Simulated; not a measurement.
# Hf4ScN: a trial structure relaxed, part 4 of 4

The task: take a trial cell of Hf4ScN to zero force and stress.

DFT PBE, scalar-relativistic, plane waves, PAW.

## Step 5: Relaxation on the finer mesh

The end of the coarse run is made exact in the group found at a tolerance of 0.06 Å and reduced to its primitive cell.

File input.yaml:

```yaml
crystal:
  lattice:
    - [4.004364517, 0.0, 0.0]
    - [0.0, 4.004364517, 0.0]
    - [0.0, 0.0, 8.0514332549]
  atoms:
    - { symbol: Hf, position: [0.5, 0.0, 0.6778216033] }
    - { symbol: Hf, position: [0.0, 0.5, 0.3221783967] }
    - { symbol: Hf, position: [0.5, 0.0, 0.3221783967] }
    - { symbol: Hf, position: [0.0, 0.5, 0.6778216033] }
    - { symbol: Sc, position: [0.0, 0.0, 0.0] }
    - { symbol: "N", position: [0.5, 0.5, 0.5] }
basis:
  ecutwfc: 420
kpoints:
  mp_grid: { grid: [10, 10, 6] }
hamiltonian:
  xc: pbe
scf:
  occupations: { method: gaussian, width: 0.1 }
output:
  forces: true
  stress: true
  eigenvalues: true
  write_density: true
  write_potential: true
  elf: true
  volumetric_format: npy
relax:
  adjacent_minimum: "off"
  f_tol: 0.01
  max_steps: 80
  cell: { stress_tol: 0.05 }
```

The run is started by

```sh
$ dft run input.yaml --threads 1 --pin off --max-ram 2560MiB --backend cpu --events-out ev --progress --plain --runs-dir out
```

What it wrote:

```text
Warning: RAYON_NUM_THREADS=1 ignored (pool sized by the plan → 1); use --threads N
Engine: dft, x86_64-unknown-linux-gnu
Pseudopotentials: kind: paw
Pseudopotential: Hf, paw, valence charge 26, recommended cutoff 420 eV (normal), Hf.paw
Pseudopotential: Sc, paw, valence charge 11, recommended cutoff 420 eV (normal), Sc.paw
Pseudopotential: N, paw, valence charge 5, recommended cutoff 420 eV (normal), N.paw
Functional definition: PBE
  parameter kappa = 0.804
  parameter beta = 0.06672455060314922
  exchange = pbe_x(kappa = kappa, mu = beta*pi^2/3)
  correlation = pbe_c(beta = beta)
Crystal: 6 atoms, lattice volume = 129.104 Å³
Basis set: ecut = 420 eV, 2499 PW (Γ), exchange–correlation on 54×54×108 points (8 copies of the dense FFT grid, shifted against one another)
Bands: 72, of which v1, the nominal top of the filled ones, is band 60 counted from 1 (59 counted from 0)
Symmetry: 16 space group operations
Space group: P4/mmm (ITA 123), of the structure as read, at distance tolerance 5.1e-5 Å
k-points: 84 of 600
Non-local potential: Hf, projectors of the file, l = 0: 3, l = 1: 2, l = 2: 2, l = 3: 3
Non-local potential: Sc, projectors of the file, l = 0: 3, l = 1: 2, l = 2: 3, l = 3: 1
Non-local potential: N, projectors of the file, l = 0: 2, l = 1: 2, l = 2: 1
PAW form: soft (Blöchl's): semilocal exchange-correlation on the pseudo side does not see the compensation charge
PAW one-centre angular grid: Hf, 590 points (default); XC on 64 Gauss nodes
PAW one-centre angular grid: Sc, 590 points (default); XC on 64 Gauss nodes
PAW one-centre angular grid: N, 110 points (default); XC on 64 Gauss nodes
Initial density: superposition of atomic densities (neutral atoms: chi_scale 0, normalization atom), corrected by the library's trained network
Initial wavefunctions: pseudopotential atomic-orbital guess
Functional: x = pbe(κ = 0.804, μ = 0.2195149727645171), c = pbe(β = 0.06672455060314922)
SCF iter   1: F=—  HF=-65402.831753 eV  |F-HF|=—  |Δ(HF+E_count)|=         —  Δρ=9.52e-3  dr2=4.66e-1  ethr=1.77e-3  ⟨swp⟩=4.2  Hψ=18109  notcnv=0
preconditioner: auto → LDOS  [metal: Δε(μ)=0.018 eV  Ē_g=16.850 eV  σ=0.100 eV  W_gap=0.10  n_scr=38 (ndim 8)  ℏωp=34.3 eV  f_vac=0.031  D(μ)=5.59/eV (n_scr^D=46)  β→1.0]
SCF iter   2: F=—  HF=-65402.789650 eV  |F-HF|=—  |Δ(HF+E_count)|=   4.21e-2  Δρ=4.51e-3  dr2=1.09e-1  ethr=3.88e-4  ⟨swp⟩=2.2  Hψ=8440  notcnv=0  defer=240
SCF iter   3: F=—  HF=-65402.782335 eV  |F-HF|=—  |Δ(HF+E_count)|=   7.31e-3  Δρ=2.07e-3  dr2=1.55e-2  ethr=9.12e-5  ⟨swp⟩=2.0  Hψ=10911  notcnv=0  defer=240
SCF iter   4: F=—  HF=-65402.780262 eV  |F-HF|=—  |Δ(HF+E_count)|=   2.07e-3  Δρ=4.36e-4  dr2=4.63e-4  ethr=1.29e-5  ⟨swp⟩=2.0  Hψ=9937  notcnv=0  defer=240
SCF iter   5: F=—  HF=-65402.780288 eV  |F-HF|=—  |Δ(HF+E_count)|=   2.64e-5  Δρ=9.46e-5  dr2=1.11e-5  ethr=3.86e-7  ⟨swp⟩=2.0  Hψ=6529  notcnv=0  defer=240
SCF iter   6: F=—  HF=-65402.780298 eV  |F-HF|=—  |Δ(HF+E_count)|=   1.00e-5  Δρ=3.21e-5  dr2=1.20e-6  ethr=9.24e-9  ⟨swp⟩=2.0  Hψ=10805  notcnv=0  defer=238
SCF iter   7: F=—  HF=-65402.780297 eV  |F-HF|=—  |Δ(HF+E_count)|=   7.37e-7  Δρ=1.14e-5  dr2=1.73e-7  ethr=1.00e-9  ⟨swp⟩=2.0  Hψ=10876  notcnv=0  defer=238
SCF iter   8: F=-65402.780297 eV  HF=-65402.780297 eV  |F-HF|=1.14e-9  |Δ(HF+E_count)|=   4.10e-8  Δρ=3.89e-6  dr2=2.02e-8  ethr=8.33e-11  ⟨swp⟩=13.4  Hψ=42990  notcnv=0
SCF 1 converged in 8 iterations: F = -65402.780297 eV  dr2 = 2.02e-8
relax step   1: F+E_penalty+E_count = -65402.78029744 eV  Δ(F+E_penalty+E_count) = +0.000e0 eV  max|allowed force component| = 1.696e-1 eV/Å  Δτ_max = 0.0000 Å  P = -0.065 GPa  Ω = 129.104 Å³  (8 SCF iters, dr2 threshold 1.00e-7 eV, accepted)
Crystal: 6 atoms, lattice volume = 129.835 Å³
Basis set: ecut = 420 eV, 2539 PW (Γ), exchange–correlation on 54×54×108 points (8 copies of the dense FFT grid, shifted against one another)
Initial density: handed on by an earlier stage of this run
Initial wavefunctions: those handed on with the density
iter 1 solved again at ethr=3.51e-4 eV; its pass at ethr=3.10e-3 eV (dr2=4.21e-1 eV) is discarded
SCF iter   1: F=—  HF=-65402.800825 eV  |F-HF|=—  |Δ(HF+E_count)|=         —  Δρ=7.90e-3  dr2=4.27e-1  ethr=3.51e-4  ⟨swp⟩=1.0  Hψ=26791  notcnv=0
preconditioner: auto → LDOS  [metal: Δε(μ)=0.016 eV  Ē_g=16.835 eV  σ=0.100 eV  W_gap=0.09  n_scr=38 (ndim 8)  ℏωp=34.2 eV  f_vac=0.035  D(μ)=5.83/eV (n_scr^D=54)  β→1.0]
SCF iter   2: F=—  HF=-65402.779864 eV  |F-HF|=—  |Δ(HF+E_count)|=   2.10e-2  Δρ=5.97e-3  dr2=1.58e-1  ethr=3.51e-4  ⟨swp⟩=3.1  Hψ=11503  notcnv=0
SCF iter   3: F=—  HF=-65402.757717 eV  |F-HF|=—  |Δ(HF+E_count)|=   2.21e-2  Δρ=1.47e-3  dr2=9.00e-3  ethr=1.32e-4  ⟨swp⟩=2.2  Hψ=11648  notcnv=0  defer=225
SCF iter   4: F=—  HF=-65402.756782 eV  |F-HF|=—  |Δ(HF+E_count)|=   9.35e-4  Δρ=3.80e-4  dr2=4.88e-4  ethr=7.50e-6  ⟨swp⟩=2.2  Hψ=7508  notcnv=0  defer=225
SCF iter   5: F=—  HF=-65402.756824 eV  |F-HF|=—  |Δ(HF+E_count)|=   4.22e-5  Δρ=7.71e-5  dr2=1.07e-5  ethr=4.07e-7  ⟨swp⟩=2.0  Hψ=6509  notcnv=0  defer=225
SCF iter   6: F=—  HF=-65402.756827 eV  |F-HF|=—  |Δ(HF+E_count)|=   3.16e-6  Δρ=3.92e-5  dr2=1.82e-6  ethr=8.91e-9  ⟨swp⟩=2.0  Hψ=10904  notcnv=0  defer=225
SCF iter   7: F=-65402.756825 eV  HF=-65402.756825 eV  |F-HF|=7.14e-8  |Δ(HF+E_count)|=   1.73e-6  Δρ=1.38e-5  dr2=1.83e-7  ethr=5.00e-10  ⟨swp⟩=15.1  Hψ=56579  notcnv=0
SCF 2 converged in 7 iterations: F = -65402.756825 eV  dr2 = 1.83e-7
relax step   2: F+E_penalty+E_count = -65402.75682527 eV  Δ(F+E_penalty+E_count) = +2.347e-2 eV  max|allowed force component| = 4.472e-1 eV/Å  Δτ_max = 0.0333 Å  P = +0.118 GPa  Ω = 129.835 Å³  energy of the carried Pulay correction = -4.385e-4 eV  (7 SCF iters, dr2 threshold 6.00e-7 eV, rejected (line search))
Crystal: 6 atoms, lattice volume = 129.280 Å³
Basis set: ecut = 420 eV, 2475 PW (Γ), exchange–correlation on 54×54×108 points (8 copies of the dense FFT grid, shifted against one another)
iter 1 solved again at ethr=2.06e-4 eV; its pass at ethr=3.10e-3 eV (dr2=2.47e-1 eV) is discarded
SCF iter   1: F=—  HF=-65402.808350 eV  |F-HF|=—  |Δ(HF+E_count)|=         —  Δρ=5.87e-3  dr2=2.45e-1  ethr=2.06e-4  ⟨swp⟩=1.0  Hψ=25387  notcnv=0
preconditioner: auto → LDOS  [metal: Δε(μ)=0.002 eV  Ē_g=16.736 eV  σ=0.100 eV  W_gap=0.01  n_scr=38 (ndim 8)  ℏωp=34.3 eV  f_vac=0.032  D(μ)=6.93/eV (n_scr^D=54)  β→1.0]
SCF iter   2: F=—  HF=-65402.793399 eV  |F-HF|=—  |Δ(HF+E_count)|=   1.50e-2  Δρ=3.61e-3  dr2=5.04e-2  ethr=2.04e-4  ⟨swp⟩=2.3  Hψ=11092  notcnv=0
SCF iter   3: F=—  HF=-65402.786122 eV  |F-HF|=—  |Δ(HF+E_count)|=   7.28e-3  Δρ=1.26e-3  dr2=5.77e-3  ethr=4.20e-5  ⟨swp⟩=2.0  Hψ=12061  notcnv=0  defer=193
SCF iter   4: F=—  HF=-65402.785331 eV  |F-HF|=—  |Δ(HF+E_count)|=   7.91e-4  Δρ=2.79e-4  dr2=2.49e-4  ethr=4.81e-6  ⟨swp⟩=2.0  Hψ=9835  notcnv=0  defer=193
SCF iter   5: F=—  HF=-65402.785327 eV  |F-HF|=—  |Δ(HF+E_count)|=   3.58e-6  Δρ=8.13e-5  dr2=2.00e-5  ethr=2.07e-7  ⟨swp⟩=2.2  Hψ=7140  notcnv=0  defer=193
SCF iter   6: F=—  HF=-65402.785354 eV  |F-HF|=—  |Δ(HF+E_count)|=   2.67e-5  Δρ=2.88e-5  dr2=7.13e-7  ethr=1.67e-8  ⟨swp⟩=2.0  Hψ=9121  notcnv=0  defer=193
SCF iter   7: F=—  HF=-65402.785354 eV  |F-HF|=—  |Δ(HF+E_count)|=   2.46e-7  Δρ=1.27e-5  dr2=1.56e-7  ethr=5.95e-10  ⟨swp⟩=2.0  Hψ=10883  notcnv=0  defer=193
SCF iter   8: F=—  HF=-65402.785354 eV  |F-HF|=—  |Δ(HF+E_count)|=   8.18e-8  Δρ=2.43e-6  dr2=6.39e-9  ethr=1.30e-10  ⟨swp⟩=2.0  Hψ=6751  notcnv=0  defer=193
SCF iter   9: F=—  HF=-65402.785354 eV  |F-HF|=—  |Δ(HF+E_count)|=   2.79e-9  Δρ=5.39e-7  dr2=3.78e-10  ethr=5.32e-12  ⟨swp⟩=2.0  Hψ=10416  notcnv=0  defer=193
SCF iter  10: F=-65402.785354 eV  HF=-65402.785354 eV  |F-HF|=1.46e-11  |Δ(HF+E_count)|=  1.24e-10  Δρ=1.69e-7  dr2=3.16e-11  ethr=1.00e-12  ⟨swp⟩=10.4  Hψ=31783  notcnv=0
SCF 3 converged in 10 iterations: F = -65402.785354 eV  dr2 = 3.16e-11
relax step   3: F+E_penalty+E_count = -65402.78535450 eV  Δ(F+E_penalty+E_count) = -5.057e-3 eV  max|allowed force component| = 1.173e-2 eV/Å  Δτ_max = 0.0089 Å  P = -0.037 GPa  Ω = 129.280 Å³  energy of the carried Pulay correction = -1.057e-4 eV  (10 SCF iters, accepted)
[... 10 lines left out ...]
relax step   4: F+E_penalty+E_count = -65402.78541010 eV  Δ(F+E_penalty+E_count) = -5.560e-5 eV  max|allowed force component| = 1.569e-3 eV/Å  Δτ_max = 0.0005 Å  P = -0.007 GPa  Ω = 129.250 Å³  energy of the carried Pulay correction = -8.759e-5 eV  (5 SCF iters, dr2 threshold 3.73e-8 eV, accepted)
Initial wavefunctions: pseudopotential atomic-orbital guess (no wavefunctions were taken with the density)
iter 1 solved again at ethr=1.27e-7 eV; its pass at ethr=3.10e-3 eV (dr2=1.52e-4 eV) is discarded
SCF iter   1: F=—  HF=-65402.785478 eV  |F-HF|=—  |Δ(HF+E_count)|=         —  Δρ=8.98e-6  dr2=1.65e-8  ethr=1.27e-7  ⟨swp⟩=4.0  Hψ=34632  notcnv=0
eigensolver tolerance schedule: the retry pair's looser diagonalisation over-reported the residual by 9229.49 of it (diagonalisation noise at 0.61 of the residual, at the tolerance the schedule requests for it); recorded, not acted on — ethr = c·dr2/N_el stays at c = 1.0e-1
preconditioner: auto → LDOS  [metal: Δε(μ)=0.013 eV  Ē_g=16.779 eV  σ=0.100 eV  W_gap=0.07  n_scr=38 (ndim 8)  ℏωp=34.3 eV  f_vac=0.032  D(μ)=6.30/eV (n_scr^D=54)  β→1.0]
SCF iter   2: F=—  HF=-65402.785499 eV  |F-HF|=—  |Δ(HF+E_count)|=   2.07e-5  Δρ=3.57e-6  dr2=3.63e-8  ethr=1.37e-11  ⟨swp⟩=3.4  Hψ=16555  notcnv=0
SCF iter   3: F=—  HF=-65402.785499 eV  |F-HF|=—  |Δ(HF+E_count)|=   1.01e-8  Δρ=9.71e-7  dr2=9.09e-10  ethr=1.37e-11  ⟨swp⟩=2.0  Hψ=11119  notcnv=0
SCF iter   4: F=—  HF=-65402.785499 eV  |F-HF|=—  |Δ(HF+E_count)|=  4.80e-10  Δρ=3.95e-7  dr2=1.95e-10  ethr=1.00e-12  ⟨swp⟩=2.0  Hψ=11112  notcnv=0
SCF iter   5: F=—  HF=-65402.785499 eV  |F-HF|=—  |Δ(HF+E_count)|=  1.46e-10  Δρ=1.62e-7  dr2=7.99e-11  ethr=1.00e-12  ⟨swp⟩=7.6  Hψ=32298  notcnv=0
SCF iter   6: F=-65402.785499 eV  HF=-65402.785499 eV  |F-HF|=2.91e-11  |Δ(HF+E_count)|=    0.00e0  Δρ=4.64e-8  dr2=3.25e-12  ethr=1.00e-12  ⟨swp⟩=5.6  Hψ=27004  notcnv=0
SCF 5 converged in 6 iterations: F = -65402.785499 eV  dr2 = 3.25e-12
relax step   5: F+E_penalty+E_count = -65402.78549886 eV  Δ(F+E_penalty+E_count) = -8.877e-5 eV  max|allowed force component| = 1.644e-3 eV/Å  Δτ_max = 0.0000 Å  P = -0.006 GPa  Ω = 129.250 Å³  stress off target by 1.90e-2 GPa  SCF on the basis re-selected at this cell (its energy is not comparable with the rows above)  (6 SCF iters)
basis re-selected at this cell: Δ(F+E_penalty+E_count) = -8.877e-5 eV, ΔP = +0.001 GPa vs the last step (what re-selecting the basis moved, of the pressure what is left beyond the Pulay correction that the steps carried, after the strain that the cell walked since its last selection, with what the two solves' SCF thresholds leave and, on support functions, any second-order correction that the steps lacked; it is no measure of the basis error at this ecutwfc). This SCF's stress stands 1.90e-2 GPa from its target on what of the cell is left free (relax.cell.stress_tol is 5.00e-2 GPa) and its largest allowed force component is 1.64e-3 eV/Å (relax.f_tol is 1.00e-2 eV/Å): within both
SCF converged after 6 iterations
Free energy (F): -65402.785499 eV
Harris-Foulkes:  -65402.785499 eV  (|F-HF|=2.91e-11)
Internal energy: -65402.753981 eV  (E = F + TS)
E sigma→0 (E₀):  -65402.769740 eV
Entropy (-TS):   -0.031518 eV (-5.253 meV/atom)
Fermi energy:    15.694885 eV
--- Per-component energies (eV) ---
  E_band       = -348.645280
  E_kinetic    = 2096.027295
  E_local      = -29076.590168  (includes V_loc(G=0)·N_el)
  E_nonlocal   = -4848.779122
  E_hartree    = 13601.501656
  E_xc         = -1365.883658
  E_vxc        = -1271.985547  (∫ρ·V_xc dr)
  E_paw        = -28794.835598  (= ΣΔE_a)
  E_vpaw       = 5549.679008  (= ΣTr[D̂ρ^β])
  E_aug_tail   = 0.000094  (compensation charges beyond the density's cutoff)
  E_ewald      = -17014.194481
  E_smearing   = -0.031518  (= −TS)
  E_closure    = -0.000000  (closes the sum)
  Σ components = -65402.785499   (vs F -65402.785499, Δ=0.00e0)
--- Forces (eV/Å), atoms counted from 1 ---
  atom   1  Hf     0.00000000     0.00000000     0.00164385
  atom   2  Hf     0.00000000     0.00000000    -0.00164385
  atom   3  Hf     0.00000000     0.00000000    -0.00164385
  atom   4  Hf     0.00000000     0.00000000     0.00164385
  atom   5  Sc    -0.00000000    -0.00000000     0.00000000
  atom   6  N      0.00000000     0.00000000     0.00000000
  max |Σ_I F_I| component: 1.39e-17 eV/Å
--- Stress (GPa, compression-positive) ---
        0.000198       0.000000       0.000000
        0.000000       0.000198       0.000000
        0.000000       0.000000      -0.019008
  P = ⅓ Tr σ = -0.0062 GPa (-0.062 kbar)
--- Band table (eV; the first three rows and the last of 84) ---
  k-point 0: bands = ["-46.1042", "-46.0610", "-45.9409", "-45.9001", "-34.1887", "-15.2778", "-15.2778", "-15.2006", "-15.1889", "-15.1889", "-14.8728", "-14.5749", "-14.3199", "-14.2691", "-14.2691", "-14.2087", "-14.2087", "-12.8153", "-12.8153", "-12.7060", "0.6056", "3.9599", "3.9610", "3.9610", "3.9611", "3.9807", "3.9827", "3.9935", "3.9935", "3.9992", "3.9992", "4.0114", "4.0114", "4.0163", "4.0187", "4.0322", "4.0336", "4.0340", "4.0340", "4.0347", "4.0492", "4.0492", "4.0541", "4.0541", "4.0624", "4.0687", "4.0833", "4.0842", "4.0842", "9.2164", "10.3318", "10.7988", "10.7988", "12.2509", "13.0233", "13.9077", "13.9785", "14.5038", "15.2230", "15.9649", "15.9649", "16.1604", "16.8733", "16.9365", "16.9365", "17.4103", "17.6527", "17.9634", "18.5520", "19.0794", "19.0794", "19.9299"]
  k-point 1: bands = ["-46.1042", "-46.0610", "-45.9409", "-45.9001", "-34.1887", "-15.2776", "-15.2776", "-15.2021", "-15.1891", "-15.1891", "-14.8727", "-14.5726", "-14.3200", "-14.2690", "-14.2690", "-14.2088", "-14.2088", "-12.8153", "-12.8153", "-12.7070", "0.6060", "3.9601", "3.9610", "3.9610", "3.9611", "3.9807", "3.9825", "3.9935", "3.9935", "3.9992", "3.9992", "4.0114", "4.0114", "4.0164", "4.0186", "4.0322", "4.0336", "4.0340", "4.0340", "4.0347", "4.0492", "4.0492", "4.0541", "4.0541", "4.0624", "4.0687", "4.0832", "4.0842", "4.0842", "9.1912", "10.4242", "10.7974", "10.7974", "12.0961", "13.1442", "13.9123", "13.9715", "14.4969", "15.3260", "15.7881", "15.9806", "15.9806", "16.9404", "16.9404", "17.1137", "17.3729", "17.6191", "17.9678", "18.5243", "18.9611", "18.9611", "20.0837"]
  k-point 2: bands = ["-46.1042", "-46.0610", "-45.9409", "-45.9001", "-34.1887", "-15.2773", "-15.2773", "-15.2051", "-15.1895", "-15.1895", "-14.8725", "-14.5679", "-14.3203", "-14.2688", "-14.2688", "-14.2090", "-14.2090", "-12.8152", "-12.8152", "-12.7089", "0.6069", "3.9604", "3.9609", "3.9609", "3.9611", "3.9806", "3.9821", "3.9935", "3.9935", "3.9992", "3.9992", "4.0114", "4.0114", "4.0164", "4.0184", "4.0322", "4.0337", "4.0339", "4.0339", "4.0348", "4.0493", "4.0493", "4.0540", "4.0540", "4.0624", "4.0687", "4.0830", "4.0842", "4.0842", "9.1469", "10.6416", "10.7947", "10.7947", "11.7918", "13.3843", "13.9219", "13.9386", "14.4830", "15.2858", "15.6213", "16.0132", "16.0132", "16.7907", "16.9466", "16.9466", "17.4476", "17.9510", "17.9766", "18.4273", "18.7888", "18.7888", "20.3368"]
  k-point 83: bands = ["-46.0214", "-46.0214", "-45.9795", "-45.9795", "-34.1864", "-15.5097", "-15.4175", "-15.3809", "-15.3269", "-15.0236", "-15.0236", "-14.4419", "-14.4419", "-14.1725", "-14.1429", "-14.1166", "-14.0906", "-12.8316", "-12.8316", "-12.7074", "0.9970", "3.9420", "3.9476", "3.9506", "3.9616", "3.9660", "3.9660", "3.9660", "3.9947", "3.9949", "3.9949", "4.0014", "4.0014", "4.0023", "4.0163", "4.0163", "4.0175", "4.0214", "4.0389", "4.0413", "4.0413", "4.0511", "4.0715", "4.0765", "4.0765", "4.0959", "4.1001", "4.1004", "4.1054", "10.1608", "10.1608", "11.7723", "12.8577", "14.0672", "14.1140", "14.1140", "14.5784", "15.1020", "15.1020", "15.3364", "15.5344", "15.5344", "16.2758", "16.7264", "16.7264", "18.0777", "18.1019", "18.2800", "18.2800", "18.4435", "19.0888", "19.0888"]
--- Relaxed structure (4 steps of the walk, 3 accepted, 1 SCFs on fresh bases) ---
  F+E_penalty+E_count = -65402.78549886 eV   max|allowed force component| = 1.644e-3 eV/Å   (the final SCF, on the basis selected at the relaxed cell)
  cell:  # Å, volume = 129.2499 Å³
    - [4.013271040119763, -7.629521345732939e-35, 0.0]
    - [-7.629521345732939e-35, 4.013271040119763, 0.0]
    - [0.0, 0.0, 8.024779700188276]
  atoms:
    - { symbol: Hf, position: [0.49999999999999994, 2.418879053006964e-36, 0.6766627651976509] }
    - { symbol: Hf, position: [5.495317460229413e-36, 0.49999999999999994, 0.3233372348023489] }
    - { symbol: Hf, position: [0.49999999999999994, 5.401380409627194e-37, 0.3233372348023489] }
    - { symbol: Hf, position: [2.489331840958623e-36, 0.49999999999999994, 0.6766627651976509] }
    - { symbol: Sc, position: [9.86339031323228e-37, -2.3484262650553047e-38, 3.590920649482037e-20] }
    - { symbol: N, position: [0.49999999999999994, 0.49999999999999994, 0.49999999999999994] }
```

It took 9 min on 1 thread of Intel Xeon at 2.50GHz (Skylake/Cascade Lake), shared host; peak memory 0.84 GiB.

Step by step:

| step | E - E(step 1) (eV/cell) | largest force component (eV/Å) | pressure (GPa) | volume (Å³) |
| --- | --- | --- | --- | --- |
| 1 | 0.0000 | 0.1696 | -0.06 | 129.10 |
| 2 | 0.0235 | 0.4472 | 0.12 | 129.84 |
| 3 | -0.0051 | 0.0117 | -0.04 | 129.28 |
| 4 | -0.0051 | 0.0016 | -0.01 | 129.25 |
| 5 | -0.0052 | 0.0016 | -0.01 | 129.25 |

Step 1 is the start. Step 5 repeats the geometry before it on a plane-wave basis chosen anew for that cell, so its energy need not be comparable with the rows above. Step 2 was tried and not accepted.

|  | before | after | change |
| --- | --- | --- | --- |
| a (Å) | 4.004 | 4.013 | +0.2 % |
| b (Å) | 4.004 | 4.013 | +0.2 % |
| c (Å) | 8.051 | 8.025 | -0.3 % |
| volume (Å³/atom) | 21.52 | 21.54 | +0.1 % |
| shortest distance (Å) | 2.461 | 2.457 | -0.2 % |
| space group (0.01 Å) | P4/mmm | P4/mmm | same |

Forces and stress were held to the start's 16 operations: a distortion of lower symmetry was not tested.

Density in a lattice plane of the grid's cell (edges 4.01 and 8.02 Å, at 0.000 of the third edge), which holds Hf and Sc.

Ten even steps from '0' (0.07 e/Å³) to '9' (28.58 e/Å³):
```
210000000001
000000000000
000000000000
000000000000
000001210000
000016961000
000016961000
000001210000
000000000000
000000000000
000000000000
000001210000
000016961000
000016961000
000001210000
000000000000
000000000000
000000000000
210000000001
220000000002
```
Columns run along the first of these edges and rows up along the second, over one cell in 12 and 20 even steps from the bottom left corner. Atoms in the plane (fractional): Hf at (0.50, 0.68), Hf at (0.50, 0.32), Sc at (0.00, 0.00).

ELF in the same plane.

Ten even steps from ' ' (0.00) to '@' (0.83):
```
**%%##....==++==....##%%
**==::..--++**++--..::==
....::------::------::..
++**++::..--==--..::++**
##**--..==%%@@%%==..--**
##++::::%%@@@@@@%%::::++
**++::::%%@@@@@@%%::::++
++==::..==%%@@%%==..::==
++++--::::--==--::::--++
++++==--------------==++
++++--::::--==--::::--++
++==::..==%%@@%%==..::==
**++::::%%@@@@@@%%::::++
##++::::%%@@@@@@%%::::++
##**--..==%%@@%%==..--**
++**++::..--==--..::++**
....::------::------::..
**==::..--++**++--..::==
**%%##....==++==....##%%
  ++%%::  --==--  ::%%++
```
Columns run along the first of these edges and rows up along the second, over one cell in 12 and 20 even steps from the bottom left corner. Atoms in the plane (fractional): Hf at (0.50, 0.68), Hf at (0.50, 0.32), Sc at (0.00, 0.00).

Both are smooth fields of the valence electrons: close to the nuclei they are not physical.

The highest ELF values outside the cores: 0.81 in the shell around N, 0.6 Å from N; 0.64 between the atoms, 2.0 Å from Sc.

## Step 6: Outcome

This closing draws on all 4 parts. Changes of volume or cell count from the first structure of part 1.

| quantity | value |
| --- | --- |
| symmetry at the end (tolerance 0.05 Å) | space group P4/mmm (No. 123) |
| conventional cell | a = 4.013 Å, b = 4.013 Å, c = 8.025 Å, α = 90.00°, β = 90.00°, γ = 90.00° |
| volume | 21.54 Å³/atom |
| energy over the elements (uncorrected; H, N, O, F and Cl as molecules) | +0.42 eV/atom |
| gap on the mesh | none (metal) |

In words: The space group P4/mmm (No. 123) is kept, and the volume per atom grows by 45.5 % from the first guess. With a positive formation energy it can't be a ground state. No finished test with a distortion of lower symmetry is shown, so the end may be a saddle point. Spin-orbit coupling is left out for Hf. Other magnetic orders were not searched.
